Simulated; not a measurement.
**PbO2 (PbO2): a point defect seen from the nuclei (Zr on a Pb site)**

How do the nuclei near a point defect see it? The defect is Zr on a Pb site in PbO2 (PbO2) (cell charge 0), first unrelaxed. The cell is a supercell built from a structure deposited in the COD (listed for 16.0 GPa). Planned: a single point, then a relaxation, then r2SCAN, then a check of total_charge.

Program: an electronic-structure code. Level of theory: DFT, PBE, plane-wave PAW, default files, scalar-relativistic, as far as a step names no other. These are calculated values, not measurements.

1 further run of the same task is left out (it didn't finish).

## 1. The structure to begin with

The structure is cubic, space group Fm-3m (No. 225). Conventional cell: a = 10.280 Å, b = 10.280 Å, c = 10.280 Å, α = 90.00°, β = 90.00°, γ = 90.00°. Zr (site symmetry m-3m) is surrounded by 8 O at 2.23 Å. Pb (site symmetry mmm) has 8 O at 2.23 Å as nearest neighbours. Around Pb (site symmetry m-3m) lie 8 O at 2.23 Å. Around O (site symmetry 3m) lie 1 Zr at 2.23 Å and 3 Pb at 2.23 Å. O (site symmetry 3m) is surrounded by 4 Pb at 2.23 Å.

Coordinates:

```
Zr Pb O
1.0
     0.00000    5.14000    5.14000
     5.14000    0.00000    5.14000
     5.14000    5.14000    0.00000
Zr Pb O
1 7 16
Direct
  0.00000 0.00000 0.00000
  0.00000 0.00000 0.50000
  0.00000 0.50000 0.00000
  0.00000 0.50000 0.50000
  0.50000 0.00000 0.00000
  0.50000 0.00000 0.50000
  0.50000 0.50000 0.00000
  0.50000 0.50000 0.50000
  0.12500 0.12500 0.12500
  0.12500 0.12500 0.62500
  0.12500 0.62500 0.12500
  0.12500 0.62500 0.62500
  0.62500 0.12500 0.12500
  0.62500 0.12500 0.62500
  0.62500 0.62500 0.12500
  0.62500 0.62500 0.62500
  0.37500 0.37500 0.37500
  0.37500 0.37500 0.87500
  0.37500 0.87500 0.37500
  0.37500 0.87500 0.87500
  0.87500 0.37500 0.37500
  0.87500 0.37500 0.87500
  0.87500 0.87500 0.37500
  0.87500 0.87500 0.87500
```

Atom 1 of the input is the impurity.

## 2. Single point at the given positions

File input.yaml:

```yaml
crystal:
  lattice:
    - [0.0, 5.14, 5.14]
    - [5.14, 0.0, 5.14]
    - [5.14, 5.14, 0.0]
  atoms:
    - { symbol: Zr, position: [0.0, 0.0, 0.0] }
    - { symbol: Pb, position: [0.0, 0.0, 0.5] }
    - { symbol: Pb, position: [0.0, 0.5, 0.0] }
    - { symbol: Pb, position: [0.0, 0.5, 0.5] }
    - { symbol: Pb, position: [0.5, 0.0, 0.0] }
    - { symbol: Pb, position: [0.5, 0.0, 0.5] }
    - { symbol: Pb, position: [0.5, 0.5, 0.0] }
    - { symbol: Pb, position: [0.5, 0.5, 0.5] }
    - { symbol: O, position: [0.125, 0.125, 0.125] }
    - { symbol: O, position: [0.125, 0.125, 0.625] }
    - { symbol: O, position: [0.125, 0.625, 0.125] }
    - { symbol: O, position: [0.125, 0.625, 0.625] }
    - { symbol: O, position: [0.625, 0.125, 0.125] }
    - { symbol: O, position: [0.625, 0.125, 0.625] }
    - { symbol: O, position: [0.625, 0.625, 0.125] }
    - { symbol: O, position: [0.625, 0.625, 0.625] }
    - { symbol: O, position: [0.375, 0.375, 0.375] }
    - { symbol: O, position: [0.375, 0.375, 0.875] }
    - { symbol: O, position: [0.375, 0.875, 0.375] }
    - { symbol: O, position: [0.375, 0.875, 0.875] }
    - { symbol: O, position: [0.875, 0.375, 0.375] }
    - { symbol: O, position: [0.875, 0.375, 0.875] }
    - { symbol: O, position: [0.875, 0.875, 0.375] }
    - { symbol: O, position: [0.875, 0.875, 0.875] }
kpoints:
  mp_grid: { grid: [3, 3, 3] }
scf:
  occupations: { method: fermi_dirac, width: 0.01 }
hamiltonian:
  xc: pbe
  pseudopotentials: { kind: paw }
output:
  forces: true
  stress: true
  populations: true
  efg:
    quadrupole_moments_barn: { Zr: -0.176, O: -0.02558 }
    contact_densities: true
```

Run with:

```sh
$ dft run input.yaml --threads 1 --pin off --max-ram 2560MiB --backend cpu --events-out ev --progress --plain --runs-dir out
```

What it wrote:

```text
Warning: RAYON_NUM_THREADS=1 ignored (pool sized by the plan → 1); use --threads N
Zr, Pb: output.efg is read without spin–orbit coupling, which moves field gradients at and beside such atoms by some per cent and up to a factor of two; PAW files take it under magnetization.noncollinear and magnetization.spin_orbit
Engine: dft, aarch64-unknown-linux-gnu
Pseudopotentials: kind: paw
Pseudopotential: Zr, paw, valence charge 12, recommended cutoff 420 eV (normal), Zr.paw
Pseudopotential: Pb, paw, valence charge 14, recommended cutoff 420 eV (normal), Pb.paw
Pseudopotential: O, paw, valence charge 6, recommended cutoff 420 eV (normal), O.paw
Functional definition: PBE
  parameter kappa = 0.804
  parameter beta = 0.06672455060314922
  exchange = pbe_x(kappa = kappa, mu = beta*pi^2/3)
  correlation = pbe_c(beta = beta)
Crystal: 24 atoms, lattice volume = 271.593 Å³
Basis set: ecut = 420 eV, 5209 PW (Γ), exchange–correlation on 100×100×100 points (8 copies of the dense FFT grid, shifted against one another)
Bands: 127, of which v1, the nominal top of the filled ones, is band 103 counted from 1 (102 counted from 0)
Symmetry: 48 space group operations
Space group: Fm-3m (ITA 225), of the structure as read, at distance tolerance 6.5e-5 Å
k-points: 4 of 27
Non-local potential: Zr, projectors of the file, l = 0: 3, l = 1: 2, l = 2: 2, l = 3: 2
Non-local potential: Pb, projectors of the file, l = 0: 2, l = 1: 2, l = 2: 2, l = 3: 2
Non-local potential: O, projectors of the file, l = 0: 2, l = 1: 2, l = 2: 1
PAW form: soft (Blöchl's): semilocal exchange-correlation on the pseudo side does not see the compensation charge
PAW one-centre angular grid: Zr, 590 points (default); XC on 64 Gauss nodes
PAW one-centre angular grid: Pb, 590 points (default); XC on 64 Gauss nodes
PAW one-centre angular grid: O, 110 points (default); XC on 64 Gauss nodes
Initial density: superposition of atomic densities (neutral atoms: chi_scale 0, normalization atom), corrected by the library's trained network
Initial wavefunctions: pseudopotential atomic-orbital guess
Functional: x = pbe(κ = 0.804, μ = 0.2195149727645171), c = pbe(β = 0.06672455060314922)
SCF iter   1: F=—  HF=-96589.288396 eV  |F-HF|=—  |Δ(HF+E_count)|=         —  Δρ=5.95e-3  dr2=1.57e-1  ethr=1.77e-3  ⟨swp⟩=6.5  Hψ=2345  notcnv=0  defer=30
preconditioner: auto → LDOS  [insulator: Δε(μ)=1.246 eV  Ē_g=16.556 eV  σ=0.010 eV  W_gap=0.83  n_scr=64 (ndim 8)  ℏωp=32.2 eV  f_vac=0.038  D(μ)=6.17/eV (n_scr^D=50)  ε∞_Penn≈4.8  β→1.0]
SCF iter   2: F=—  HF=-96589.334164 eV  |F-HF|=—  |Δ(HF+E_count)|=   4.58e-2  Δρ=7.77e-3  dr2=2.91e-1  ethr=7.61e-5  ⟨swp⟩=4.0  Hψ=1110  notcnv=0  defer=60
SCF iter   3: F=—  HF=-96589.265458 eV  |F-HF|=—  |Δ(HF+E_count)|=   6.87e-2  Δρ=2.00e-3  dr2=2.20e-2  ethr=7.61e-5  ⟨swp⟩=4.0  Hψ=1009  notcnv=0  defer=60
SCF iter   4: F=—  HF=-96589.258959 eV  |F-HF|=—  |Δ(HF+E_count)|=   6.50e-3  Δρ=5.31e-4  dr2=8.11e-4  ethr=1.07e-5  ⟨swp⟩=3.2  Hψ=983  notcnv=0  defer=60
SCF iter   5: F=—  HF=-96589.258737 eV  |F-HF|=—  |Δ(HF+E_count)|=   2.23e-4  Δρ=1.35e-4  dr2=1.16e-4  ethr=3.94e-7  ⟨swp⟩=3.0  Hψ=930  notcnv=0  defer=60
SCF iter   6: F=—  HF=-96589.258712 eV  |F-HF|=—  |Δ(HF+E_count)|=   2.48e-5  Δρ=5.20e-5  dr2=6.46e-6  ethr=5.64e-8  ⟨swp⟩=2.0  Hψ=672  notcnv=0  defer=60
SCF iter   7: F=—  HF=-96589.258300 eV  |F-HF|=—  |Δ(HF+E_count)|=   4.12e-4  Δρ=1.28e-5  dr2=8.40e-7  ethr=3.14e-9  ⟨swp⟩=2.8  Hψ=968  notcnv=0  defer=60
SCF iter   8: F=-96589.258299 eV  HF=-96589.258299 eV  |F-HF|=4.47e-9  |Δ(HF+E_count)|=   1.38e-7  Δρ=3.76e-6  dr2=3.05e-8  ethr=4.85e-11  ⟨swp⟩=13.0  Hψ=3590  notcnv=0
SCF 1 converged in 8 iterations: F = -96589.258299 eV  dr2 = 3.05e-8
SCF converged after 8 iterations
Free energy (F): -96589.258299 eV
Harris-Foulkes:  -96589.258299 eV  (|F-HF|=4.47e-9)
Internal energy: -96589.256297 eV  (E = F + TS)
E sigma→0 (E₀):  -96589.257298 eV
Entropy (-TS):   -0.002002 eV (-0.083 meV/atom)
Fermi energy:    12.322961 eV
--- Per-component energies (eV) ---
  E_band       = 318.286138
  E_kinetic    = 5236.185172
  E_local      = -10718.673946  (includes V_loc(G=0)·N_el)
  E_nonlocal   = 3345.234531
  E_hartree    = 4108.216539
  E_xc         = -2869.386418
  E_vxc        = -2609.267806  (∫ρ·V_xc dr)
  E_paw        = -78423.681134  (= ΣΔE_a)
  E_vpaw       = -3151.665380  (= ΣTr[D̂ρ^β])
  E_aug_tail   = 0.039331  (compensation charges beyond the density's cutoff)
  E_ewald      = -17267.190371
  E_smearing   = -0.002002  (= −TS)
  E_closure    = -0.000000  (closes the sum)
  Σ components = -96589.258299   (vs F -96589.258299, Δ=0.00e0)
--- Forces (eV/Å), atoms counted from 1 ---
  atom   1  Zr    -0.00000000     0.00000000     0.00000000
  atom   2  Pb     0.00000000    -0.00000000    -0.00000000
  atom   3  Pb     0.00000000    -0.00000000    -0.00000000
  atom   4  Pb     0.00000000    -0.00000000    -0.00000000
  atom   5  Pb     0.00000000     0.00000000     0.00000000
  atom   6  Pb     0.00000000    -0.00000000     0.00000000
  atom   7  Pb     0.00000000    -0.00000000     0.00000000
  atom   8  Pb     0.00000000     0.00000000     0.00000000
  atom   9  O     -0.60002215    -0.60002215    -0.60002215
  atom  10  O      0.60002215     0.60002215    -0.60002215
  atom  11  O      0.60002215    -0.60002215     0.60002215
  atom  12  O      0.03690861    -0.03690861    -0.03690861
  atom  13  O     -0.60002215     0.60002215     0.60002215
  atom  14  O     -0.03690861     0.03690861    -0.03690861
  atom  15  O     -0.03690861    -0.03690861     0.03690861
  atom  16  O      0.03690861     0.03690861     0.03690861
  atom  17  O     -0.03690861    -0.03690861    -0.03690861
  atom  18  O      0.03690861     0.03690861    -0.03690861
  atom  19  O      0.03690861    -0.03690861     0.03690861
  atom  20  O      0.60002215    -0.60002215    -0.60002215
  atom  21  O     -0.03690861     0.03690861     0.03690861
  atom  22  O     -0.60002215     0.60002215    -0.60002215
  atom  23  O     -0.60002215    -0.60002215     0.60002215
  atom  24  O      0.60002215     0.60002215     0.60002215
  max |Σ_I F_I| component: 4.44e-16 eV/Å
--- Stress (GPa, compression-positive) ---
       25.682190      -0.000000       0.000000
        0.000000      25.682190       0.000000
       -0.000000       0.000000      25.682190
  P = ⅓ Tr σ = 25.6822 GPa (256.822 kbar)
--- PAW observables at the nuclei: V_zz in 10²¹ V/m², potentials from the cell's mean, atoms counted from 1 ---
  atom   1  Zr V_zz =    +0.000000   η = 0.0000   by run symmetry: forbidden   C_q = -0.0000 MHz
            electrostatic potential = -5928.946312 V   contact ρ = 490526.490929 e/Å³
  atom   2  Pb V_zz =    +1.550854   η = 0.1988   by run symmetry: allowed
            electrostatic potential = -17484.417786 V   contact ρ = 16531334.429820 e/Å³
  atom   3  Pb V_zz =    +1.550854   η = 0.1988   by run symmetry: allowed
            electrostatic potential = -17484.417786 V   contact ρ = 16531334.429820 e/Å³
  atom   4  Pb V_zz =    +1.550854   η = 0.1988   by run symmetry: allowed
            electrostatic potential = -17484.417786 V   contact ρ = 16531334.429820 e/Å³
  atom   5  Pb V_zz =    +1.550854   η = 0.1988   by run symmetry: allowed
            electrostatic potential = -17484.417786 V   contact ρ = 16531334.429820 e/Å³
  atom   6  Pb V_zz =    +1.550854   η = 0.1988   by run symmetry: allowed
            electrostatic potential = -17484.417786 V   contact ρ = 16531334.429820 e/Å³
  atom   7  Pb V_zz =    +1.550854   η = 0.1988   by run symmetry: allowed
            electrostatic potential = -17484.417786 V   contact ρ = 16531334.429820 e/Å³
  atom   8  Pb V_zz =    -0.000000   η = 0.0000   by run symmetry: forbidden
            electrostatic potential = -17484.432152 V   contact ρ = 16531347.703204 e/Å³
  atom   9  O  V_zz =    -2.476327   η = 0.0000   by run symmetry: allowed   C_q = +1.5317 MHz
            electrostatic potential = -631.660367 V   contact ρ = 2159.152894 e/Å³
  atom  10  O  V_zz =    -2.476327   η = 0.0000   by run symmetry: allowed   C_q = +1.5317 MHz
            electrostatic potential = -631.660367 V   contact ρ = 2159.152894 e/Å³
  atom  11  O  V_zz =    -2.476327   η = 0.0000   by run symmetry: allowed   C_q = +1.5317 MHz
            electrostatic potential = -631.660367 V   contact ρ = 2159.152894 e/Å³
  atom  12  O  V_zz =    -0.177538   η = 0.0000   by run symmetry: allowed   C_q = +0.1098 MHz
            electrostatic potential = -631.605327 V   contact ρ = 2160.020397 e/Å³
  atom  13  O  V_zz =    -2.476327   η = 0.0000   by run symmetry: allowed   C_q = +1.5317 MHz
            electrostatic potential = -631.660367 V   contact ρ = 2159.152894 e/Å³
  atom  14  O  V_zz =    -0.177538   η = 0.0000   by run symmetry: allowed   C_q = +0.1098 MHz
            electrostatic potential = -631.605327 V   contact ρ = 2160.020397 e/Å³
  atom  15  O  V_zz =    -0.177538   η = 0.0000   by run symmetry: allowed   C_q = +0.1098 MHz
            electrostatic potential = -631.605327 V   contact ρ = 2160.020397 e/Å³
  atom  16  O  V_zz =    -0.177538   η = 0.0000   by run symmetry: allowed   C_q = +0.1098 MHz
            electrostatic potential = -631.605327 V   contact ρ = 2160.020397 e/Å³
  atom  17  O  V_zz =    -0.177538   η = 0.0000   by run symmetry: allowed   C_q = +0.1098 MHz
            electrostatic potential = -631.605327 V   contact ρ = 2160.020397 e/Å³
  atom  18  O  V_zz =    -0.177538   η = 0.0000   by run symmetry: allowed   C_q = +0.1098 MHz
            electrostatic potential = -631.605327 V   contact ρ = 2160.020397 e/Å³
  atom  19  O  V_zz =    -0.177538   η = 0.0000   by run symmetry: allowed   C_q = +0.1098 MHz
            electrostatic potential = -631.605327 V   contact ρ = 2160.020397 e/Å³
  atom  20  O  V_zz =    -2.476327   η = 0.0000   by run symmetry: allowed   C_q = +1.5317 MHz
            electrostatic potential = -631.660367 V   contact ρ = 2159.152894 e/Å³
  atom  21  O  V_zz =    -0.177538   η = 0.0000   by run symmetry: allowed   C_q = +0.1098 MHz
            electrostatic potential = -631.605327 V   contact ρ = 2160.020397 e/Å³
  atom  22  O  V_zz =    -2.476327   η = 0.0000   by run symmetry: allowed   C_q = +1.5317 MHz
            electrostatic potential = -631.660367 V   contact ρ = 2159.152894 e/Å³
  atom  23  O  V_zz =    -2.476327   η = 0.0000   by run symmetry: allowed   C_q = +1.5317 MHz
            electrostatic potential = -631.660367 V   contact ρ = 2159.152894 e/Å³
  atom  24  O  V_zz =    -2.476327   η = 0.0000   by run symmetry: allowed   C_q = +1.5317 MHz
            electrostatic potential = -631.660367 V   contact ρ = 2159.152894 e/Å³
--- Band table (eV) ---
  k-point 0: bands = ["-36.0279", "-14.1531", "-14.1531", "-14.1531", "-7.4114", "-6.5398", "-6.5398", "-6.5398", "-6.3991", "-6.1314", "-6.1314", "-6.1314", "-5.5522", "-5.5522", "-5.5522", "-5.2760", "-4.9665", "-4.9665", "-4.9665", "-3.6818", "-3.6407", "-3.6407", "-3.6407", "-3.5425", "-3.5425", "-3.5425", "-3.5255", "-3.5255", "-3.4639", "-3.4016", "-3.4016", "-3.3963", "-3.3963", "-3.3963", "-3.2301", "-3.2301", "-3.2301", "-3.2127", "-3.2127", "-3.1699", "-3.1699", "-3.1699", "-3.1582", "-3.1582", "-3.1582", "-3.1316", "-3.1316", "-3.1303", "-2.0877", "-2.0877", "-2.0877", "-1.6402", "-1.0451", "-1.0451", "-1.0451", "3.2532", "3.2532", "4.0554", "5.5007", "5.5007", "5.5007", "6.8554", "6.8554", "6.8554", "7.1947", "7.1947", "7.1947", "8.0257", "8.3634", "8.4264", "8.4264", "8.4264", "8.8861", "8.8861", "8.8861", "8.8963", "8.8963", "9.0782", "9.0782", "9.0782", "9.5685", "9.5685", "9.5685", "10.2616", "10.2616", "10.3553", "10.3553", "10.3553", "10.6872", "10.6872", "10.6872", "10.9589", "10.9589", "10.9589", "11.6953", "11.9019", "11.9019", "11.9370", "11.9371", "11.9371", "11.9371", "12.1453", "12.1453", "12.1453", "13.9286", "13.9286", "15.2619", "15.9196", "15.9196", "15.9196", "17.2448", "17.2448", "19.2409", "19.2409", "19.2409", "19.6158", "19.6158", "19.6158", "19.9240", "19.9240", "19.9240", "20.0618", "20.5612", "20.5612", "20.5612", "21.7624", "22.4504"]
  k-point 1: bands = ["-36.0279", "-14.1562", "-14.1539", "-14.1539", "-7.1357", "-6.6052", "-6.3736", "-6.3736", "-6.2518", "-6.0433", "-6.0049", "-6.0049", "-5.7904", "-5.7904", "-5.7707", "-5.5282", "-5.3451", "-5.3451", "-5.1337", "-4.6712", "-3.5972", "-3.5972", "-3.5078", "-3.5078", "-3.4624", "-3.4140", "-3.4061", "-3.4061", "-3.3781", "-3.3781", "-3.3386", "-3.3214", "-3.3214", "-3.2998", "-3.2198", "-3.2198", "-3.2082", "-3.2082", "-3.1579", "-3.1506", "-3.1477", "-3.1477", "-3.0038", "-3.0038", "-2.9766", "-2.9314", "-2.9314", "-2.5339", "-2.1476", "-2.1476", "-1.9361", "-1.6753", "-1.4124", "-1.4124", "-1.3108", "3.6615", "3.6615", "4.1633", "4.7234", "4.7234", "5.7712", "7.1496", "7.1496", "7.1713", "7.2562", "7.2790", "7.4255", "7.4255", "7.9085", "7.9085", "8.1387", "8.2112", "8.4473", "8.4473", "8.5754", "9.0085", "9.0085", "9.3009", "9.4762", "9.4762", "9.5192", "10.0174", "10.0174", "10.2682", "10.2763", "10.2763", "10.7241", "10.8651", "10.8651", "10.8950", "10.8950", "11.1431", "11.1431", "11.2013", "11.3683", "11.3683", "11.4299", "11.7434", "11.7468", "11.7468", "11.8056", "11.8056", "11.8718", "13.5941", "14.4231", "14.4231", "15.1956", "15.4340", "15.6172", "15.6172", "16.9685", "16.9685", "18.2445", "19.0627", "19.0627", "19.4453", "19.7649", "19.9737", "19.9737", "20.2262", "20.2262", "20.2616", "20.8018", "20.9481", "20.9481", "22.3946", "22.3946"]
  k-point 2: bands = ["-36.0279", "-14.1560", "-14.1548", "-14.1548", "-7.0309", "-6.3883", "-6.3883", "-6.3661", "-6.2713", "-6.0576", "-5.9993", "-5.9993", "-5.8327", "-5.7982", "-5.7982", "-5.6419", "-5.4332", "-5.3504", "-5.3504", "-4.9038", "-3.5450", "-3.5450", "-3.4727", "-3.4683", "-3.4024", "-3.3989", "-3.3989", "-3.3865", "-3.3657", "-3.3514", "-3.3514", "-3.3316", "-3.3004", "-3.2429", "-3.2429", "-3.2325", "-3.2295", "-3.2186", "-3.2102", "-3.1846", "-3.1623", "-3.1012", "-2.9686", "-2.9559", "-2.9559", "-2.8053", "-2.8053", "-2.3678", "-2.1388", "-2.1388", "-1.8692", "-1.7058", "-1.5614", "-1.5614", "-1.3776", "3.3348", "3.6768", "4.6977", "4.9625", "5.0021", "5.0021", "6.4766", "6.8612", "7.0112", "7.4848", "7.4848", "7.6811", "7.9682", "7.9916", "7.9916", "8.3991", "8.3991", "8.5935", "8.7040", "8.7040", "8.7988", "9.0193", "9.0461", "9.0461", "9.2027", "9.5753", "9.5753", "9.8075", "9.9896", "9.9896", "10.0948", "10.7687", "10.7715", "10.7715", "10.8571", "11.1811", "11.2860", "11.2860", "11.4228", "11.4228", "11.4664", "11.4859", "11.7461", "11.7639", "11.8330", "11.8330", "12.0874", "12.3069", "13.5100", "14.1358", "14.8764", "15.3137", "15.5320", "15.5323", "15.5323", "16.5695", "16.8845", "18.3774", "18.5721", "18.9453", "18.9453", "19.0140", "20.1217", "20.2127", "20.2127", "20.9647", "20.9647", "21.0186", "21.6945", "21.6945", "21.7079", "22.0785"]
  k-point 3: bands = ["-36.0279", "-14.1563", "-14.1562", "-14.1548", "-6.7691", "-6.5300", "-6.4893", "-6.1559", "-6.1453", "-6.1362", "-6.0012", "-5.9312", "-5.9193", "-5.8223", "-5.6965", "-5.6832", "-5.6771", "-5.5077", "-5.3247", "-5.1951", "-3.5340", "-3.4836", "-3.4456", "-3.4127", "-3.4059", "-3.3997", "-3.3733", "-3.3628", "-3.3572", "-3.3542", "-3.3290", "-3.3265", "-3.3206", "-3.2870", "-3.2546", "-3.2486", "-3.2366", "-3.2248", "-3.2003", "-3.1906", "-3.1894", "-3.1805", "-3.0647", "-2.9067", "-2.8035", "-2.4294", "-2.3155", "-2.3040", "-2.2693", "-1.9995", "-1.9813", "-1.7765", "-1.7461", "-1.7175", "-1.5723", "3.7761", "3.7976", "4.1236", "4.4254", "5.1098", "5.8251", "6.2542", "6.7960", "7.1625", "7.2609", "7.3963", "7.4212", "7.8910", "7.9249", "7.9397", "8.2470", "8.3794", "8.5473", "8.5904", "8.6871", "8.9508", "8.9576", "9.0425", "9.2481", "9.3871", "9.6953", "9.9183", "9.9903", "10.0585", "10.1318", "10.3766", "10.5293", "10.6599", "10.8595", "10.9424", "11.0091", "11.0845", "11.3133", "11.4200", "11.4227", "11.4688", "11.5556", "11.5569", "11.7789", "11.8465", "11.8996", "11.9346", "11.9570", "14.2959", "14.7112", "14.7515", "14.8567", "15.3705", "15.3808", "15.5702", "16.4967", "16.7695", "18.2674", "18.3231", "18.8985", "19.0097", "19.4058", "19.7481", "19.8916", "20.5840", "20.9894", "21.1294", "21.5064", "21.5688", "21.7564", "22.0302", "22.1942"]
--- Löwdin populations: 24 sites ---
  site symbol       q [e]
     0     Zr     10.4251
     1     Pb     12.4124
     2     Pb     12.4124
     3     Pb     12.4124
     4     Pb     12.4124
     5     Pb     12.4124
     6     Pb     12.4124
     7     Pb     12.4173
     8      O      6.7237
     9      O      6.7237
    10      O      6.7237
    11      O      6.7172
    12      O      6.7237
    13      O      6.7172
    14      O      6.7172
    15      O      6.7172
    16      O      6.7172
    17      O      6.7172
    18      O      6.7172
    19      O      6.7237
    20      O      6.7172
    21      O      6.7237
    22      O      6.7237
    23      O      6.7237
  spilling = 0.005613 (of n_electrons = 206.000000)
```

Run time: 24 s. Hardware: 1 thread of Arm Neoverse V1, shared host; peak memory 0.71 GiB.

State: no gap over 0.1 eV on the mesh, largest force 1.039 eV/Å, pressure 25.7 GPa.

Site by site (atoms counted from 1):

```
site              atoms  distance from the defect (Å)  V_zz (10²¹ V/m²)     η    C_Q (MHz)
  Zr                  1                          0.00              0.00     –     0 (⁹¹Zr)
  O9   9, 10, 11, 13, …                          2.23             -2.48  0.00   1.53 (¹⁷O)
 Pb2      2, 3, 4, 5, …                          3.63              1.55  0.20            –
 O12  12, 14, 15, 16, …                          4.26             -0.18  0.00  0.110 (¹⁷O)
 Pb8                  8                          5.14              0.00     –            –
```

V_zz is the principal component of the electric field gradient with the largest magnitude, η = (V_xx − V_yy)/V_zz and C_Q = eQV_zz/h. Nuclear quadrupole moments: year-2017 set (Pyykkö). A dash under C_Q marks elements without a common quadrupolar isotope.

Direction of the V_zz axis (Cartesian unit vector):

```
site  atom      x     y     z
 Pb2     2   0.71  0.71  0.00
  O9     9   0.58  0.58  0.58
 O12    12  -0.58  0.58  0.58
```

(Continued in part 2 of 4.)
